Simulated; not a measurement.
# C₉H₁₈N₂OTi: a spread of methods and bases, part 2 of 2

Gaussian basis; the settings change from run to run. The steps go on from the part before.

**6. r2SCANh/def2-TZVPD**

Contents of in.yaml:

```yaml
crystal:
  periodic: [false, false, false]
  atoms:
    - {symbol: C, position_ang: [-2.583890, 0.001110, 0.386970]}
    - {symbol: N, position_ang: [-1.347542, -0.683249, 0.706517]}
    - {symbol: C, position_ang: [-1.535520, -1.554124, 1.832690]}
    - {symbol: Ti, position_ang: [0.021182, -0.288834, -0.559208]}
    - {symbol: O, position_ang: [-0.629534, -0.439506, -2.287490]}
    - {symbol: N, position_ang: [0.126379, 1.612658, -0.352744]}
    - {symbol: C, position_ang: [0.778283, 2.405056, -1.362885]}
    - {symbol: C, position_ang: [0.045884, 2.305427, 0.904105]}
    - {symbol: C, position_ang: [2.304122, -0.403767, 0.041578]}
    - {symbol: C, position_ang: [2.186606, -0.902695, -1.273970]}
    - {symbol: C, position_ang: [1.453334, -2.105783, -1.224237]}
    - {symbol: C, position_ang: [1.098779, -2.342029, 0.112950]}
    - {symbol: C, position_ang: [1.624618, -1.288523, 0.898945]}
    - {symbol: H, position_ang: [-2.437847, 0.731156, -0.412374]}
    - {symbol: H, position_ang: [-2.964582, 0.552819, 1.259370]}
    - {symbol: H, position_ang: [-3.367336, -0.703292, 0.072201]}
    - {symbol: H, position_ang: [-0.608358, -2.046946, 2.118204]}
    - {symbol: H, position_ang: [-2.283089, -2.333918, 1.621705]}
    - {symbol: H, position_ang: [-1.899926, -0.993172, 2.706638]}
    - {symbol: H, position_ang: [-1.432309, 0.024878, -2.533957]}
    - {symbol: H, position_ang: [1.815076, 2.662517, -1.088220]}
    - {symbol: H, position_ang: [0.803862, 1.873026, -2.316246]}
    - {symbol: H, position_ang: [0.244994, 3.354260, -1.522294]}
    - {symbol: H, position_ang: [-0.482507, 3.264399, 0.793256]}
    - {symbol: H, position_ang: [-0.487906, 1.703131, 1.640495]}
    - {symbol: H, position_ang: [1.042614, 2.538011, 1.315488]}
    - {symbol: H, position_ang: [2.799218, 0.510262, 0.333582]}
    - {symbol: H, position_ang: [2.555827, -0.425649, -2.170001]}
    - {symbol: H, position_ang: [1.146928, -2.691596, -2.076868]}
    - {symbol: H, position_ang: [0.505477, -3.169832, 0.470370]}
    - {symbol: H, position_ang: [1.507182, -1.165794, 1.965410]}
basis:
  gaussian: {orbitals: def2-TZVPD}
hamiltonian: {xc: {name: r2SCANh}}
```

Launch:

```
$ dft run in.yaml --threads 10 --pin off --events-out ev --progress --plain --max-ram 110592MiB --backend cuda --devices 0, --max-vram 75GiB
```

The log of the run, shortened:

```text
Functional definition: r2SCANh
  name "r2SCANh"
  cite "Bursch, Neugebauer, Ehlert & Grimme, J. Chem. Phys. 156, 134105 (2022) doi:10.1063/5.0086040"
  cite "Furness, Kaplan, Ning, Perdew & Sun, J. Phys. Chem. Lett. 11, 8208 (2020) doi:10.1021/acs.jpclett.0c02405"
  cite "Furness, Kaplan, Ning, Perdew & Sun, J. Phys. Chem. Lett. 11, 9248 (2020) doi:10.1021/acs.jpclett.0c03077"
  parent r2scan
[...]
3467 factors; their error is unknown
[...]
mean field -37767.56311836 eV, -1387.9323448259 hartree, gradient 1.0e-5 eV, S^2 0.000000; 0 other end points of the search recorded, 0 dependent functions left out
reference -37767.56314462 eV, -1387.9323457910 hartree; 58, 58 occupied and 599, 599 virtual orbitals, 3467 factors
Total energy: -37767.56314462 eV, -1387.9323457910 hartree
```

It took 3.5 s on 1 × H100 with 10 threads of AMD EPYC 7R13, shared host.

**7. PBE0-DH/def2-mTZVPP**

Edit in.yaml of step 6 so:

```diff
@@ -35,3 +35,3 @@
 basis:
-  gaussian: {orbitals: def2-TZVPD}
-hamiltonian: {xc: {name: r2SCANh}}
+  gaussian: {orbitals: def2-mTZVPP}
+hamiltonian: {xc: {name: PBE0-DH}}
```

Launched as before.

The log of the run, shortened:

```text
Functional definition: PBE0-DH
  name "PBE0-DH"
  cite "Brémond & Adamo, J. Chem. Phys. 135, 024106 (2011) doi:10.1063/1.3604569"
  cite "Perdew, Burke & Ernzerhof, Phys. Rev. Lett. 77, 3865 (1996) doi:10.1103/PhysRevLett.77.3865"
[...]
3433 factors; integrals over basis functions are off by at most 1.3e-3 eV
[...]
mean field -37742.05573103 eV, -1386.9949656313 hartree, gradient 4.3e-6 eV, S^2 0.000000; 0 other end points of the search recorded, 0 dependent functions left out
17 core orbitals not correlated: weight in the atoms' cores, before any rotation towards them, 1.000 or more for the frozen orbitals, at most 0.000 for the correlated occupied ones
reference -37742.05576003 eV, -1386.9949666970 hartree; 41, 41 occupied and 308, 308 virtual orbitals, 3433 factors
second order -79.34747280 eV of doubles, -0.00000000 eV of singles
Total energy: -37751.97419413 eV, -1387.3594624272 hartree
```

It took 2.8 s on 1 × H100 with 10 threads of AMD EPYC 7R13, shared host.

**8. revPBE/STO-3G**

Options: D3(BJ) dispersion.

Edit in.yaml of step 7 so:

```diff
@@ -35,3 +35,4 @@
 basis:
-  gaussian: {orbitals: def2-mTZVPP}
-hamiltonian: {xc: {name: PBE0-DH}}
+  gaussian: {orbitals: STO-3G}
+hamiltonian: {xc: {name: revPBE}, dispersion: d3bj}
+output: {forces: true}
```

Launch:

```
$ dft run in.yaml --threads 10 --pin off --events-out ev --progress --plain --max-ram 110592MiB --backend cpu
```

The log of the run, shortened:

```text
Functional definition: revPBE
  name "revPBE"
  cite "Zhang & Yang, Phys. Rev. Lett. 80, 890 (1998) doi:10.1103/PhysRevLett.80.890"
  cite "Perdew, Burke & Ernzerhof, Phys. Rev. Lett. 77, 3865 (1996) doi:10.1103/PhysRevLett.77.3865"
[...]
1368 factors; integrals over basis functions are off by at most 1.3e-4 eV
[...]
mean field -37346.87006979 eV, -1372.4721604471 hartree, gradient 2.2e-5 eV, S^2 0.000000; 0 other end points of the search recorded, 0 dependent functions left out
[...]
reference -37346.87011829 eV, -1372.4721622292 hartree; 58, 58 occupied and 38, 38 virtual orbitals, 1368 factors
Total energy: -37349.33946445 eV, -1372.5629090268 hartree
Atom 0 at    -2.583890     0.001110     0.386970 Å, force    -1.399062     0.617582    -0.046131 eV/Å
Atom 1 at    -1.347542    -0.683249     0.706517 Å, force     2.283177     0.578578    -1.657527 eV/Å
[...]
Atom 21 at     0.803862     1.873026    -2.316246 Å, force     0.028550    -0.392987    -0.630975 eV/Å
Atom 22 at     0.244994     3.354260    -1.522294 Å, force    -0.270528     0.685522    -0.179648 eV/Å
Atom 23 at    -0.482507     3.264399     0.793256 Å, force    -0.350896     0.647278     0.030059 eV/Å
Atom 24 at    -0.487906     1.703131     1.640495 Å, force    -0.369340    -0.440825     0.479080 eV/Å
Atom 25 at     1.042614     2.538011     1.315488 Å, force     0.586445     0.184603     0.331018 eV/Å
Atom 26 at     2.799218     0.510262     0.333582 Å, force     0.450098     0.701271     0.236916 eV/Å
Atom 27 at     2.555827    -0.425649    -2.170001 Å, force     0.409182     0.326804    -0.687535 eV/Å
Atom 28 at     1.146928    -2.691596    -2.076868 Å, force    -0.151870    -0.569566    -0.705704 eV/Å
Atom 29 at     0.505477    -3.169832     0.470370 Å, force    -0.415208    -0.696880     0.304051 eV/Å
Atom 30 at     1.507182    -1.165794     1.965410 Å, force    -0.030217     0.046692     0.841567 eV/Å
Dipole moment:    -0.231595     0.108371     0.030155 e Å
```

Wall time 1.7 s (10 threads of AMD EPYC 7R13, shared host).

Largest force 4.787 eV/Å, dipole 1.24 D.

**9. wB97X/aug-cc-pVDZ**

Options: relativity set to none, the search for lower states set to off.

Edit in.yaml of step 8 so:

```diff
@@ -35,4 +35,5 @@
 basis:
-  gaussian: {orbitals: STO-3G}
-hamiltonian: {xc: {name: revPBE}, dispersion: d3bj}
+  gaussian: {orbitals: aug-cc-pVDZ}
+hamiltonian: {xc: {name: wB97X}, pseudopotentials: {relativity: none}}
+scf: {lower_state_search: off}
 output: {forces: true}
```

Launch:

```
$ dft run in.yaml --threads 10 --pin off --events-out ev --progress --plain --max-ram 110592MiB --backend cuda --devices 0, --max-vram 75GiB
```

The log of the run, shortened:

```text
Functional definition: wB97X
  name "wB97X"
  cite "Chai & Head-Gordon, J. Chem. Phys. 128, 084106 (2008) doi:10.1063/1.2834918"
  cite "Becke, J. Chem. Phys. 107, 8554 (1997) doi:10.1063/1.475007"
[...]
  # The coefficients of nought are those of the uniform gas.
[...]
      + exact_x_lr(omega)
[...]
      + integral(e_c_pw_opposite_spin*poly(b97_u_opposite, 1, cos1, cos2, cos3, cos4))
[...]
4919 factors; integrals over basis functions are off by at most 6.3e-4 eV
1833 factors; integrals over basis functions are off by at most 6.6e-6 eV
[...]
mean field -37770.01949176 eV, -1388.0226148835 hartree, gradient 6.6e-6 eV, S^2 0.000000; 0 other end points of the search recorded, 0 dependent functions left out
[...]
reference -37770.01936418 eV, -1388.0226101951 hartree; 58, 58 occupied and 439, 439 virtual orbitals, 4919 factors
Total energy: -37770.01936418 eV, -1388.0226101951 hartree
[...]
Atom 23 at    -0.482507     3.264399     0.793256 Å, force    -0.087293     0.143400    -0.019544 eV/Å
Atom 24 at    -0.487906     1.703131     1.640495 Å, force    -0.112745    -0.111669     0.158778 eV/Å
Atom 25 at     1.042614     2.538011     1.315488 Å, force     0.167828     0.034221     0.065901 eV/Å
Atom 26 at     2.799218     0.510262     0.333582 Å, force     0.121385     0.234104     0.072604 eV/Å
Atom 27 at     2.555827    -0.425649    -2.170001 Å, force     0.099296     0.113678    -0.221872 eV/Å
Atom 28 at     1.146928    -2.691596    -2.076868 Å, force    -0.071880    -0.147539    -0.211530 eV/Å
Atom 29 at     0.505477    -3.169832     0.470370 Å, force    -0.152038    -0.206673     0.090804 eV/Å
Atom 30 at     1.507182    -1.165794     1.965410 Å, force    -0.028094     0.026728     0.268743 eV/Å
Dipole moment:    -0.147552     0.140719     0.253685 e Å
Checks for a lower state left out: stability, starts, cluster_reference, orbital_swaps, neighbouring_geometries, increment
```

Wall time 8 s (1 × H100 with 10 threads of AMD EPYC 7R13, shared host).

Largest force 0.406 eV/Å, dipole 1.56 D.

**10. The runs in one table**

```
               level  charge  multiplicity  geometry  functions  energy (eV)   time
      BLYP/def2-TZVP       0             1   relaxed        525   -37771.759  9.5 s
r2SCAN50/aug-cc-pVDZ       1             2   relaxed        497   -37753.425   15 s
    RPA/x2c-TZVPPall       0             1   relaxed        688   -37861.177  5.5 s
        PBE0/cc-pVDZ       0             1    shaken        301   -37742.735  1.9 s
  r2SCANh/def2-TZVPD       0             1   relaxed        657   -37767.563  3.5 s
 PBE0-DH/def2-mTZVPP       0             1   relaxed        366   -37751.974  2.8 s
       revPBE/STO-3G       0             1   relaxed         96   -37349.339  1.7 s
   wB97X/aug-cc-pVDZ       0             1   relaxed        497   -37770.019    8 s
```

**11. Results**

The summary covers parts 1 to 2.

| quantity | value |
| --- | --- |
| runs | 8 |
| quickest | revPBE/STO-3G, 1.7 s |
| slowest | r2SCAN50/aug-cc-pVDZ, 15 s |
| spread of total energies, same state and geometry | 511.8 eV |
| dipole, same state and geometry | 1.24 to 1.56 D |

What this shows: r2SCAN50/aug-cc-pVDZ took 9 times as long as revPBE/STO-3G. The jobs differ in tasks and options as well as level. The totals spread over 512 eV; they can't be compared across methods or bases. Some of these runs are scalar-relativistic and others not, which shifts the totals of all-electron atoms past neon by eV; core potentials, where a basis has them, take the core out of the total altogether. At the PBE0-D4/def2-TZVP geometry and in the same state, runs without warnings or point charges leave forces up to 4.79 eV/Å (revPBE/STO-3G).
